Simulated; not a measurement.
**C3H7FGe: one molecule under many settings**

Aim: run C3H7FGe under a spread of inputs, and see what each costs and gives.

Method: the settings change from run to run; program: unnamed code, Gaussian basis.

### Step 1. The molecule

The geometry comes from an earlier relaxation with PBE0-D4 in a triple-zeta def2 set; it is a stationary point, not always the lowest conformer.

SMILES `C[CH](C)[Ge][F]`, 12 atoms, charge 0, spin multiplicity 1.

Atoms are counted from 1 here; the program's logs count them from 0.

Bond lengths: C1–C2 1.525 Å, C1–H6 1.093 Å, C1–H7 1.096 Å, C1–H8 1.095 Å, C2–C3 1.525 Å, C2–Ge4 2.002 Å, C2–H9 1.097 Å, C3–H10 1.096 Å, C3–H11 1.095 Å, C3–H12 1.093 Å, Ge4–F5 1.769 Å. Angles: C2–C1–H6 110.9°, C2–C1–H7 110.9°, C2–C1–H8 112.6°, H6–C1–H7 107.6°, H6–C1–H8 107.7°, H7–C1–H8 107.0°, C1–C2–C3 111.9°, C1–C2–Ge4 109.8°, C1–C2–H9 109.4°, C3–C2–Ge4 109.7°, C3–C2–H9 109.4°, Ge4–C2–H9 106.6°, C2–C3–H10 110.9°, C2–C3–H11 112.6°, C2–C3–H12 110.9°, H10–C3–H11 107.0°, H10–C3–H12 107.6°, H11–C3–H12 107.7° and more.

### Step 2. B2PLYP/def2-TZVP

Options: high accuracy.

Input file in.yaml:

```yaml
crystal:
  periodic: [false, false, false]
  atoms:
    - {symbol: C, position_ang: [-0.752238, 0.083098, 1.096622]}
    - {symbol: C, position_ang: [0.057126, -0.613769, 0.008197]}
    - {symbol: C, position_ang: [1.237047, 0.235101, -0.453426]}
    - {symbol: Ge, position_ang: [-1.124226, -1.032131, -1.553597]}
    - {symbol: F, position_ang: [-1.532678, 0.653993, -1.901753]}
    - {symbol: H, position_ang: [-1.164254, 1.027526, 0.731592]}
    - {symbol: H, position_ang: [-0.124446, 0.310039, 1.965709]}
    - {symbol: H, position_ang: [-1.586645, -0.528024, 1.456146]}
    - {symbol: H, position_ang: [0.426424, -1.575112, 0.387561]}
    - {symbol: H, position_ang: [1.905433, 0.463707, 0.384381]}
    - {symbol: H, position_ang: [1.841754, -0.265236, -1.217005]}
    - {symbol: H, position_ang: [0.893803, 1.185509, -0.870424]}
basis:
  gaussian: {orbitals: def2-TZVP}
hamiltonian: {xc: {name: B2PLYP}}
accuracy: high
output: {forces: true}
```

Started as:

```sh
$ dft run in.yaml --threads 4 --pin off --events-out ev --progress --plain --max-ram 10444MiB
```

Log (excerpt; [...] marks lines left out):

```text
Functional definition: B2PLYP
  name "B2PLYP"
  cite "Grimme, J. Chem. Phys. 124, 034108 (2006) doi:10.1063/1.2148954"
  cite "Becke, Phys. Rev. A 38, 3098 (1988) doi:10.1103/PhysRevA.38.3098"
  cite "Lee, Yang & Parr, Phys. Rev. B 37, 785 (1988) doi:10.1103/PhysRevB.37.785"
[...]
3883 factors; integrals over basis functions are off by at most 5.8e-9 eV
[...]
mean field -62439.86243264 eV, -2294.6226211407 hartree, gradient 5.0e-8 eV, S^2 0.000000; 0 other end points of the search recorded, 0 dependent functions left out
13 core orbitals not correlated: weight in the atoms' cores, before any rotation towards them, 1.000 or more for the frozen orbitals, at most 0.000 for the correlated occupied ones
reference -62439.86246007 eV, -2294.6226221488 hartree; 20, 20 occupied and 181, 181 virtual orbitals, 3883 factors
second order -32.71965221 eV of doubles, -0.00000000 eV of singles
[...]
Total energy: -62448.69676617 eV, -2294.9472769098 hartree
Atom 0 at    -0.752238     0.083098     1.096622 Å, force    -0.098389     0.124594     0.193028 eV/Å
Atom 1 at     0.057126    -0.613769     0.008197 Å, force     0.001914    -0.210749    -0.019127 eV/Å
Atom 2 at     1.237047     0.235101    -0.453426 Å, force     0.197881     0.147118    -0.037570 eV/Å
Atom 3 at    -1.124226    -1.032131    -1.553597 Å, force    -0.034941    -0.181650    -0.063370 eV/Å
Atom 4 at    -1.532678     0.653993    -1.901753 Å, force    -0.044371     0.144704    -0.042041 eV/Å
Atom 5 at    -1.164254     1.027526     0.731592 Å, force     0.021149    -0.053100     0.026233 eV/Å
Atom 6 at    -0.124446     0.310039     1.965709 Å, force    -0.038764    -0.011619    -0.041957 eV/Å
Atom 7 at    -1.586645    -0.528024     1.456146 Å, force     0.039274     0.030437    -0.016803 eV/Å
Atom 8 at     0.426424    -1.575112     0.387561 Å, force    -0.010282     0.048381    -0.008402 eV/Å
Atom 9 at     1.905433     0.463707     0.384381 Å, force    -0.030318    -0.010806    -0.048796 eV/Å
Atom 10 at     1.841754    -0.265236    -1.217005 Å, force    -0.028650     0.025201     0.036198 eV/Å
Atom 11 at     0.893803     1.185509    -0.870424 Å, force     0.025497    -0.052510     0.022607 eV/Å
Dipole moment:     0.201971    -0.311287     0.226985 e Å
```

Wall time 37 s (4 threads of Intel Xeon Platinum 8488C, shared host); peak memory 1.5 GiB.

Largest force 0.250 eV/Å, dipole 2.09 D.

### Step 3. B3LYP/6-31G

Options: atoms shaken by 0.15 Å, D3(BJ) dispersion, high accuracy.

Input file in.yaml:

```yaml
crystal:
  periodic: [false, false, false]
  atoms:
    - {symbol: C, position_ang: [-0.644269, 0.582966, 1.071507]}
    - {symbol: C, position_ang: [0.021877, -0.638322, 0.053166]}
    - {symbol: C, position_ang: [1.319224, 0.318055, -0.227838]}
    - {symbol: Ge, position_ang: [-1.130395, -1.038332, -1.515841]}
    - {symbol: F, position_ang: [-1.529359, 0.719435, -1.868434]}
    - {symbol: H, position_ang: [-1.023937, 0.938378, 0.537603]}
    - {symbol: H, position_ang: [-0.080522, 0.214336, 2.045911]}
    - {symbol: H, position_ang: [-1.506244, -0.767423, 1.482429]}
    - {symbol: H, position_ang: [0.642178, -1.405215, 0.180619]}
    - {symbol: H, position_ang: [2.065242, 0.701684, 0.479821]}
    - {symbol: H, position_ang: [1.691124, -0.167417, -1.172553]}
    - {symbol: H, position_ang: [1.031111, 1.382214, -0.782372]}
basis:
  gaussian: {orbitals: 6-31G}
hamiltonian: {xc: {name: B3LYP}, dispersion: d3bj}
accuracy: high
output: {forces: true}
```

The command is unchanged.

Log (excerpt; [...] marks lines left out):

```text
Functional definition: B3LYP
  name "B3LYP"
  cite "Stephens, Devlin, Chabalowski & Frisch, J. Phys. Chem. 98, 11623 (1994) doi:10.1021/j100096a001"
  cite "Becke, Phys. Rev. A 38, 3098 (1988) doi:10.1103/PhysRevA.38.3098"
  cite "Lee, Yang & Parr, Phys. Rev. B 37, 785 (1988) doi:10.1103/PhysRevB.37.785"
  cite "Vosko, Wilk & Nusair, Can. J. Phys. 58, 1200 (1980) doi:10.1139/p80-159"
[...]
1873 factors; integrals over basis functions are off by at most 6.5e-9 eV
[...]
mean field -62440.60809482 eV, -2294.6500237202 hartree, gradient 9.2e-8 eV, S^2 0.000000; 0 other end points of the search recorded, 0 dependent functions left out
[...]
reference -62440.60813432 eV, -2294.6500251721 hartree; 33, 33 occupied and 46, 46 virtual orbitals, 1873 factors
Total energy: -62441.13322775 eV, -2294.6693219995 hartree
[...]
Atom 2 at     1.319224     0.318055    -0.227838 Å, force    -1.285789     2.317914    -5.864890 eV/Å
Atom 3 at    -1.130395    -1.038332    -1.515841 Å, force    -0.172082     0.812979    -0.068453 eV/Å
Atom 4 at    -1.529359     0.719435    -1.868434 Å, force     0.097637    -0.554077     0.206728 eV/Å
Atom 5 at    -1.023937     0.938378     0.537603 Å, force   -18.857689    19.340564   -24.771156 eV/Å
Atom 6 at    -0.080522     0.214336     2.045911 Å, force    -1.280923     3.133712    -2.074004 eV/Å
Atom 7 at    -1.506244    -0.767423     1.482429 Å, force     0.171172     3.396010    -0.275986 eV/Å
Atom 8 at     0.642178    -1.405215     0.180619 Å, force     1.273924    -4.520260     2.675447 eV/Å
Atom 9 at     2.065242     0.701684     0.479821 Å, force    -0.263402    -1.301942     0.510688 eV/Å
Atom 10 at     1.691124    -0.167417    -1.172553 Å, force     1.434162     0.358096     0.948766 eV/Å
Atom 11 at     1.031111     1.382214    -0.782372 Å, force    -0.070540    -2.232258     1.497304 eV/Å
Dipole moment:     0.366755    -0.356386     0.210054 e Å
```

Wall time 3.9 s (4 threads of Intel Xeon Platinum 8488C, shared host).

Largest force 44.240 eV/Å, dipole 2.66 D.

### Step 4. HSE06/cc-pVTZ

Set apart from the defaults: density fitting with cc-pVTZ-jkfit.

Input file in.yaml:

```yaml
crystal:
  periodic: [false, false, false]
  atoms:
    - {symbol: C, position_ang: [-0.752238, 0.083098, 1.096622]}
    - {symbol: C, position_ang: [0.057126, -0.613769, 0.008197]}
    - {symbol: C, position_ang: [1.237047, 0.235101, -0.453426]}
    - {symbol: Ge, position_ang: [-1.124226, -1.032131, -1.553597]}
    - {symbol: F, position_ang: [-1.532678, 0.653993, -1.901753]}
    - {symbol: H, position_ang: [-1.164254, 1.027526, 0.731592]}
    - {symbol: H, position_ang: [-0.124446, 0.310039, 1.965709]}
    - {symbol: H, position_ang: [-1.586645, -0.528024, 1.456146]}
    - {symbol: H, position_ang: [0.426424, -1.575112, 0.387561]}
    - {symbol: H, position_ang: [1.905433, 0.463707, 0.384381]}
    - {symbol: H, position_ang: [1.841754, -0.265236, -1.217005]}
    - {symbol: H, position_ang: [0.893803, 1.185509, -0.870424]}
basis:
  gaussian: {orbitals: cc-pVTZ, fitting: {mean_field: cc-pVTZ-jkfit}}
hamiltonian: {xc: {name: HSE06}}
```

The command is unchanged.

Log (excerpt; [...] marks lines left out):

```text
Functional definition: HSE06
  name "HSE06"
  cite "Heyd, Scuseria & Ernzerhof, J. Chem. Phys. 118, 8207 (2003) doi:10.1063/1.1564060"
  cite "Krukau, Vydrov, Izmaylov & Scuseria, J. Chem. Phys. 125, 224106 (2006) doi:10.1063/1.2404663"
  cite "Heyd & Scuseria, J. Chem. Phys. 120, 7274 (2004) doi:10.1063/1.1668634"
  cite "Ernzerhof & Perdew, J. Chem. Phys. 109, 3313 (1998) doi:10.1063/1.476928"
  cite "Perdew, Burke & Ernzerhof, Phys. Rev. Lett. 77, 3865 (1996) doi:10.1103/PhysRevLett.77.3865"
  parent pbe
[...]
  # The whole range is PBE's own exchange, as in plane waves. The composition of these papers is wPBEh.
[...]
733 factors; integrals over basis functions are off by at most 8.4e-1 eV
733 factors; integrals over basis functions are off by at most 1.8e-7 eV
[...]
mean field -62450.13996884 eV, -2295.0003136296 hartree, gradient 6.2e-5 eV, S^2 0.000000; 0 other end points of the search recorded, 0 dependent functions left out
reference -62450.14000924 eV, -2295.0003151142 hartree; 33, 33 occupied and 228, 228 virtual orbitals, 733 factors
Total energy: -62450.14000924 eV, -2295.0003151142 hartree
```

Wall time 4.4 s (4 threads of Intel Xeon Platinum 8488C, shared host); peak memory 0.87 GiB.

### Step 5. RPBE/def2-mTZVP

Options: atoms shaken by 0.08 Å, D3(BJ) dispersion, high accuracy.

Input file in.yaml:

```yaml
crystal:
  periodic: [false, false, false]
  atoms:
    - {symbol: C, position_ang: [-0.771638, 0.229113, 1.122766]}
    - {symbol: C, position_ang: [0.029336, -0.584819, -0.091271]}
    - {symbol: C, position_ang: [1.306064, 0.358443, -0.423435]}
    - {symbol: Ge, position_ang: [-1.225753, -1.131327, -1.495653]}
    - {symbol: F, position_ang: [-1.620335, 0.595252, -1.989055]}
    - {symbol: H, position_ang: [-1.186639, 0.936563, 0.849157]}
    - {symbol: H, position_ang: [-0.011385, 0.292007, 1.957800]}
    - {symbol: H, position_ang: [-1.543702, -0.496960, 1.277618]}
    - {symbol: H, position_ang: [0.507898, -1.559677, 0.380070]}
    - {symbol: H, position_ang: [1.892523, 0.400840, 0.342770]}
    - {symbol: H, position_ang: [1.943721, -0.251422, -1.309231]}
    - {symbol: H, position_ang: [0.800376, 1.173077, -0.956646]}
basis:
  gaussian: {orbitals: def2-mTZVP}
hamiltonian: {xc: {name: RPBE}, dispersion: d3bj}
accuracy: high
```

Same command.

Log:

```text
Functional definition: RPBE
  name "RPBE"
  cite "Hammer, Hansen & Nørskov, Phys. Rev. B 59, 7413 (1999) doi:10.1103/PhysRevB.59.7413"
  cite "Perdew, Burke & Ernzerhof, Phys. Rev. Lett. 77, 3865 (1996) doi:10.1103/PhysRevLett.77.3865"
  parameter kappa = 0.804
  parameter beta = 0.06672455060314922
  exchange = rpbe_x(kappa = kappa, mu = beta*pi^2/3)
  correlation = pbe_c(beta = beta)
2762 factors; integrals over basis functions are off by at most 9.2e-9 eV
mean field evaluation 1: about -62438.7997 eV, gradient 9.1e1 eV
mean field evaluation 2: about -62334.2515 eV, gradient 2.0e2 eV
mean field evaluation 4: about -62456.2065 eV, gradient 2.1e1 eV
mean field evaluation 8: about -62457.1777 eV, gradient 6.7e-1 eV
mean field evaluation 16: about -62457.1703 eV, gradient 1.8e-4 eV
mean field -62457.17033644 eV, -2295.2586748736 hartree, gradient 5.1e-8 eV, S^2 0.000000; 0 other end points of the search recorded, 0 dependent functions left out
reference -62457.17034029 eV, -2295.2586750151 hartree; 33, 33 occupied and 100, 100 virtual orbitals, 2762 factors
Total energy: -62458.51121901 eV, -2295.3079513992 hartree
```

Wall time 4.6 s (4 threads of Intel Xeon Platinum 8488C, shared host).

(Continued in part 2 of 2.)
